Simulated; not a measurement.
**WH+ (septet): the correlation ladder at distance W1–H2 = 2.835 Å, def2-TZVP**

How much of the correlation energy of WH+ (septet) does each wave-function method recover here?

Method: def2-TZVP, core rule «outside noble gas», up to 4 orbitals frozen; program: unnamed code, Gaussian basis.

The runs, in order: UHF; CCSD(T) on ROHF; CCSD(T) on UHF; CISD; CCSDT(Q) on ROHF; CCSDT(Q) on UHF; CASSCF and MRCISD+Q, 6 electrons in 7 orbitals; CASSCF and NEVPT2, 6 electrons in 7 orbitals; Full CI; Full CI in the symmetry of the determinant.

31 further runs of the same task are left out: 29 that didn't finish, 2 set aside as unsound or not needed.

## (1) The geometry

The geometry derives from a PBE0/def2-TZVP stationary point (not a proven minimum). One bond is set to the value named and the two fragments are kept rigid. No spin-orbit coupling is included. Elements past krypton take def2 core potentials.

2 atoms, charge 1, spin multiplicity 7.

Atoms are counted from 1 here; the program's logs count them from 0.

No contacts short enough for the rule that draws bonds.

In the tables R marks a restricted open-shell determinant and U an unrestricted one; 'valence' is the active space of 6 electrons in 7 orbitals; energies count from the table's Hartree-Fock row.

## (2) UHF

in.yaml reads:

```yaml
crystal:
  periodic: [false, false, false]
  atoms:
    - {symbol: W, position_ang: [0.000000, 0.000000, 0.000000]}
    - {symbol: H, position_ang: [0.000000, 0.000000, 2.835000]}
basis:
  gaussian: {orbitals: def2-TZVP}
total_charge: 1
magnetization: {spin_polarized: true, initial_magnetization: 6}
hamiltonian: {xc: hf}
output: {orbitals: {seedname: orbitals}}
```

Command:

```sh
dft run in.yaml --threads 1 --pin off --events-out ev --progress --plain --max-ram 2393MiB
```

Output:

```text
Functional definition: HF
  name "HF"
  cite "Fock, Z. Phys. 61, 126 (1930) doi:10.1007/BF01340294"
  parent pbe
  exchange = exact_x
  correlation = 0
420 factors; integrals over basis functions are off by at most 4.0e-4 eV
mean field evaluation 1: about -1809.2783 eV, gradient 1.7e1 eV
mean field evaluation 2: about -1809.2877 eV, gradient 1.6e1 eV
mean field evaluation 4: about -1812.1494 eV, gradient 2.7e0 eV
mean field evaluation 8: about -1812.3436 eV, gradient 9.7e-2 eV
mean field evaluation 16: about -1812.3436 eV, gradient 1.5e-6 eV
mean field evaluation 32: about -1812.2606 eV, gradient 2.1e-1 eV
mean field evaluation 64: about -1812.1679 eV, gradient 4.7e-1 eV
mean field evaluation 96: about -1811.8238 eV, gradient 3.3e-1 eV
mean field evaluation 128: about -1812.1538 eV, gradient 8.6e-4 eV
mean field -1812.34362301 eV, -66.6023996952 hartree, gradient 1.5e-6 eV, S^2 12.004891; 5 other end points of the search recorded, 0 dependent functions left out
reference -1812.34362301 eV, -66.6023996952 hartree; 10, 4 occupied and 36, 42 virtual orbitals, 420 factors
Total energy: -1812.34362301 eV, -66.6023996952 hartree
```

Wall time 1.2 s (1 thread of Arm Neoverse N1, shared host).

From the report: ⟨S²⟩ of the determinant 12.005 (pure septet: 12.00).

## (3) CCSD(T) on ROHF

in.yaml reads:

```yaml
crystal:
  periodic: [false, false, false]
  atoms:
    - {symbol: W, position_ang: [0.000000, 0.000000, 0.000000]}
    - {symbol: H, position_ang: [0.000000, 0.000000, 2.835000]}
basis:
  gaussian: {orbitals: def2-TZVP}
total_charge: 1
magnetization: {spin_polarized: false, initial_magnetization: 6}
correlation: {method: ccsd_t, electrons: outside_noble_gas}
```

Launched as before.

Output (excerpt; [...] marks lines left out):

```text
Functional definition: HF
  name "HF"
  cite "Fock, Z. Phys. 61, 126 (1930) doi:10.1007/BF01340294"
  parent pbe
[...]
420 factors; integrals over basis functions are off by at most 4.0e-4 eV
[...]
mean field -1812.20729568 eV, -66.5973897581 hartree, gradient 5.5e-6 eV, S^2 12.000000; 19 other end points of the search recorded, 0 dependent functions left out
[...]
determinant -1812.20729568 eV, -66.5973897581 hartree, with singles and doubles -1813.50865417 eV, -66.6452138003 hartree
determinant -1812.02339183 eV, -66.5906314162 hartree, with singles and doubles -1813.27114749 eV, -66.6364855911 hartree
determinant -1812.00948870 eV, -66.5901204855 hartree, with singles and doubles -1813.25644865 eV, -66.6359454184 hartree
determinant -1811.69155213 eV, -66.5784365320 hartree, with singles and doubles -1813.03167180 eV, -66.6276850217 hartree
determinant -1812.20729568 eV, -66.5973897581 hartree, with singles and doubles -1813.51801880 eV, -66.6455579442 hartree
determinant -1812.02339183 eV, -66.5906314162 hartree, with singles and doubles -1813.27493016 eV, -66.6366246016 hartree
determinant -1812.00948870 eV, -66.5901204855 hartree, with singles and doubles -1813.26008578 eV, -66.6360790805 hartree
determinant -1811.69155213 eV, -66.5784365320 hartree, with singles and doubles -1813.03653003 eV, -66.6278635581 hartree
4 core orbitals not correlated: weight in the atoms' cores, before any rotation towards them, 1.000 or more for the frozen orbitals, at most 0.000 for the correlated occupied ones
reference -1812.20729568 eV, -66.5973897581 hartree; 6, 0 occupied and 36, 42 virtual orbitals, 420 factors
second order -1.08578488 eV of doubles, -0.00000268 eV of singles
cycle   1  -1.31072317 eV  change   -5.7e-8 eV  update   2.2e-6
perturbative correction -0.00938691 eV, -0.0003449627 hartree
Total energy: -1813.52740577 eV, -66.6459029089 hartree
```

Run time: 8 s. Hardware: 1 thread of Arm Neoverse N1, shared host.

From the report: correlation -1.3201 eV; T1 0.040; largest double amplitude 0.04.

## (4) CCSD(T) on UHF

Edit in.yaml of step 3 so:

```diff
@@ -8,3 +8,3 @@
 total_charge: 1
-magnetization: {spin_polarized: false, initial_magnetization: 6}
+magnetization: {spin_polarized: true, initial_magnetization: 6}
 correlation: {method: ccsd_t, electrons: outside_noble_gas}
```

The command is unchanged.

Output (excerpt; [...] marks lines left out):

```text
Functional definition: HF
  name "HF"
  cite "Fock, Z. Phys. 61, 126 (1930) doi:10.1007/BF01340294"
  parent pbe
[...]
420 factors; integrals over basis functions are off by at most 4.0e-4 eV
[...]
mean field -1812.34362301 eV, -66.6023996952 hartree, gradient 5.0e-6 eV, S^2 12.004891; 20 other end points of the search recorded, 0 dependent functions left out
determinant -1812.34362301 eV, -66.6023996952 hartree, with singles and doubles -1813.63445730 eV, -66.6498369802 hartree
determinant -1812.15376738 eV, -66.5954226293 hartree, with singles and doubles -1813.39249001 eV, -66.6409448463 hartree
determinant -1812.14005152 eV, -66.5949185808 hartree, with singles and doubles -1813.37794674 eV, -66.6404103910 hartree
determinant -1811.81124757 eV, -66.5828352585 hartree, with singles and doubles -1813.14233355 eV, -66.6317517659 hartree
determinant -1812.34362301 eV, -66.6023996952 hartree, with singles and doubles -1813.64289680 eV, -66.6501471262 hartree
determinant -1812.15376738 eV, -66.5954226293 hartree, with singles and doubles -1813.39624996 eV, -66.6410830218 hartree
determinant -1812.14005152 eV, -66.5949185808 hartree, with singles and doubles -1813.38156819 eV, -66.6405434767 hartree
determinant -1811.81124757 eV, -66.5828352585 hartree, with singles and doubles -1813.14734395 eV, -66.6319358949 hartree
4 core orbitals not correlated: weight in the atoms' cores, before any rotation towards them, 0.999 or more for the frozen orbitals, at most 0.000 for the correlated occupied ones
reference -1812.34362301 eV, -66.6023996952 hartree; 6, 0 occupied and 36, 42 virtual orbitals, 420 factors
second order -1.07765711 eV of doubles, -0.00000000 eV of singles
cycle   1  -1.29927380 eV  change   -1.2e-8 eV  update   2.2e-6
perturbative correction -0.00912604 eV, -0.0003353757 hartree
Total energy: -1813.65202285 eV, -66.6504825023 hartree
```

Wall time 9 s (1 thread of Arm Neoverse N1, shared host).

From the report: ⟨S²⟩ of the determinant 12.005 (pure septet: 12.00); correlation -1.3084 eV; T1 0.034; largest double amplitude 0.04.

## (5) CISD

in.yaml reads:

```yaml
crystal:
  periodic: [false, false, false]
  atoms:
    - {symbol: W, position_ang: [0.000000, 0.000000, 0.000000]}
    - {symbol: H, position_ang: [0.000000, 0.000000, 2.835000]}
basis:
  gaussian: {orbitals: def2-TZVP}
total_charge: 1
magnetization: {spin_polarized: false, initial_magnetization: 6}
correlation: {active_space: {ras: {orbitals: [0, 6, 36], electrons: 6, max_holes: 2, max_particles: 2}, fixed_orbitals: true}}
```

The command is unchanged.

Output (excerpt; [...] marks lines left out):

```text
Functional definition: HF
  name "HF"
  cite "Fock, Z. Phys. 61, 126 (1930) doi:10.1007/BF01340294"
  parent pbe
[...]
420 factors; integrals over basis functions are off by at most 4.0e-4 eV
[...]
mean field -1812.20729568 eV, -66.5973897581 hartree, gradient 5.5e-6 eV, S^2 12.000000; 17 other end points of the search recorded, 0 dependent functions left out
reference -1812.20729568 eV, -66.5973897581 hartree; 10, 4 occupied and 36, 42 virtual orbitals, 420 factors
state -1813.49423955 eV, -66.6446840727 hartree
Total energy: -1813.49423955 eV, -66.6446840727 hartree
```

Run time: 3 s. Hardware: 1 thread of Arm Neoverse N1, shared host.

From the report: 2,396 determinants.

## (6) CCSDT(Q) on ROHF

Edit in.yaml of step 5 so:

```diff
@@ -9,2 +9,2 @@
 magnetization: {spin_polarized: false, initial_magnetization: 6}
-correlation: {active_space: {ras: {orbitals: [0, 6, 36], electrons: 6, max_holes: 2, max_particles: 2}, fixed_orbitals: true}}
+correlation: {method: ccsdt_q, electrons: outside_noble_gas}
```

Same command.

Output (excerpt; [...] marks lines left out):

```text
Functional definition: HF
  name "HF"
  cite "Fock, Z. Phys. 61, 126 (1930) doi:10.1007/BF01340294"
  parent pbe
[...]
673 factors; integrals over basis functions are off by at most 1.8e-7 eV
[...]
mean field -1812.20732605 eV, -66.5973908743 hartree, gradient 5.5e-6 eV, S^2 12.000000; 19 other end points of the search recorded, 0 dependent functions left out
[...]
determinant -1812.20732605 eV, -66.5973908743 hartree, with singles and doubles -1813.50868470 eV, -66.6452149223 hartree
determinant -1812.02342620 eV, -66.5906326794 hartree, with singles and doubles -1813.27118106 eV, -66.6364868247 hartree
determinant -1812.00951720 eV, -66.5901215328 hartree, with singles and doubles -1813.25647645 eV, -66.6359464401 hartree
determinant -1811.69159158 eV, -66.5784379818 hartree, with singles and doubles -1813.03170930 eV, -66.6276863997 hartree
determinant -1812.20732605 eV, -66.5973908743 hartree, with singles and doubles -1813.51804881 eV, -66.6455590471 hartree
determinant -1812.02342620 eV, -66.5906326794 hartree, with singles and doubles -1813.27496329 eV, -66.6366258189 hartree
determinant -1812.00951720 eV, -66.5901215328 hartree, with singles and doubles -1813.26011313 eV, -66.6360800857 hartree
determinant -1811.69159158 eV, -66.5784379818 hartree, with singles and doubles -1813.03656685 eV, -66.6278649113 hartree
[...]
4 core orbitals not correlated: weight in the atoms' cores, before any rotation towards them, 1.000 or more for the frozen orbitals, at most 0.000 for the correlated occupied ones
reference -1812.20732605 eV, -66.5973908743 hartree; 6, 0 occupied and 36, 42 virtual orbitals, 673 factors
second order -1.08578506 eV of doubles, -0.00000268 eV of singles
cycle   1  -1.25416257 eV  change   -1.7e-1 eV  update   2.9e-2
[...]
cycle  15  -1.32335299 eV  change    1.5e-7 eV  update   5.8e-7
perturbative correction -0.00050221 eV, -0.0000184558 hartree
Total energy: -1813.53118125 eV, -66.6460416553 hartree
```

Wall time 20 s (1 thread of Arm Neoverse N1, shared host).

From the report: correlation -1.3239 eV; T1 0.044; largest double amplitude 0.04.

## (7) CCSDT(Q) on UHF

Edit in.yaml of step 6 so:

```diff
@@ -8,3 +8,3 @@
 total_charge: 1
-magnetization: {spin_polarized: false, initial_magnetization: 6}
+magnetization: {spin_polarized: true, initial_magnetization: 6}
 correlation: {method: ccsdt_q, electrons: outside_noble_gas}
```

The command is unchanged.

Output (excerpt; [...] marks lines left out):

```text
Functional definition: HF
  name "HF"
  cite "Fock, Z. Phys. 61, 126 (1930) doi:10.1007/BF01340294"
  parent pbe
[...]
673 factors; integrals over basis functions are off by at most 1.8e-7 eV
[...]
mean field -1812.34365354 eV, -66.6024008171 hartree, gradient 5.0e-6 eV, S^2 12.004891; 20 other end points of the search recorded, 0 dependent functions left out
determinant -1812.34365354 eV, -66.6024008171 hartree, with singles and doubles -1813.63448748 eV, -66.6498380894 hartree
determinant -1812.15380209 eV, -66.5954239048 hartree, with singles and doubles -1813.39252384 eV, -66.6409460893 hartree
determinant -1812.14008028 eV, -66.5949196376 hartree, with singles and doubles -1813.37797468 eV, -66.6404114178 hartree
determinant -1811.81128750 eV, -66.5828367258 hartree, with singles and doubles -1813.14237109 eV, -66.6317531456 hartree
determinant -1812.34365354 eV, -66.6024008171 hartree, with singles and doubles -1813.64292682 eV, -66.6501482292 hartree
determinant -1812.15380209 eV, -66.5954239048 hartree, with singles and doubles -1813.39628330 eV, -66.6410842470 hartree
determinant -1812.14008028 eV, -66.5949196376 hartree, with singles and doubles -1813.38159565 eV, -66.6405444858 hartree
determinant -1811.81128750 eV, -66.5828367258 hartree, with singles and doubles -1813.14738112 eV, -66.6319372607 hartree
4 core orbitals not correlated: weight in the atoms' cores, before any rotation towards them, 0.999 or more for the frozen orbitals, at most 0.000 for the correlated occupied ones
reference -1812.34365354 eV, -66.6024008171 hartree; 6, 0 occupied and 36, 42 virtual orbitals, 673 factors
second order -1.07765722 eV of doubles, -0.00000000 eV of singles
cycle   1  -1.24493828 eV  change   -1.7e-1 eV  update   2.8e-2
[...]
cycle  15  -1.31136730 eV  change    1.2e-7 eV  update   4.3e-7
perturbative correction -0.00047561 eV, -0.0000174784 hartree
Total energy: -1813.65549646 eV, -66.6506101549 hartree
```

It took 21 s on 1 thread of Arm Neoverse N1, shared host.

From the report: ⟨S²⟩ of the determinant 12.005 (pure septet: 12.00); correlation -1.3118 eV; T1 0.037; largest double amplitude 0.04.

(Continued in part 2 of 2.)
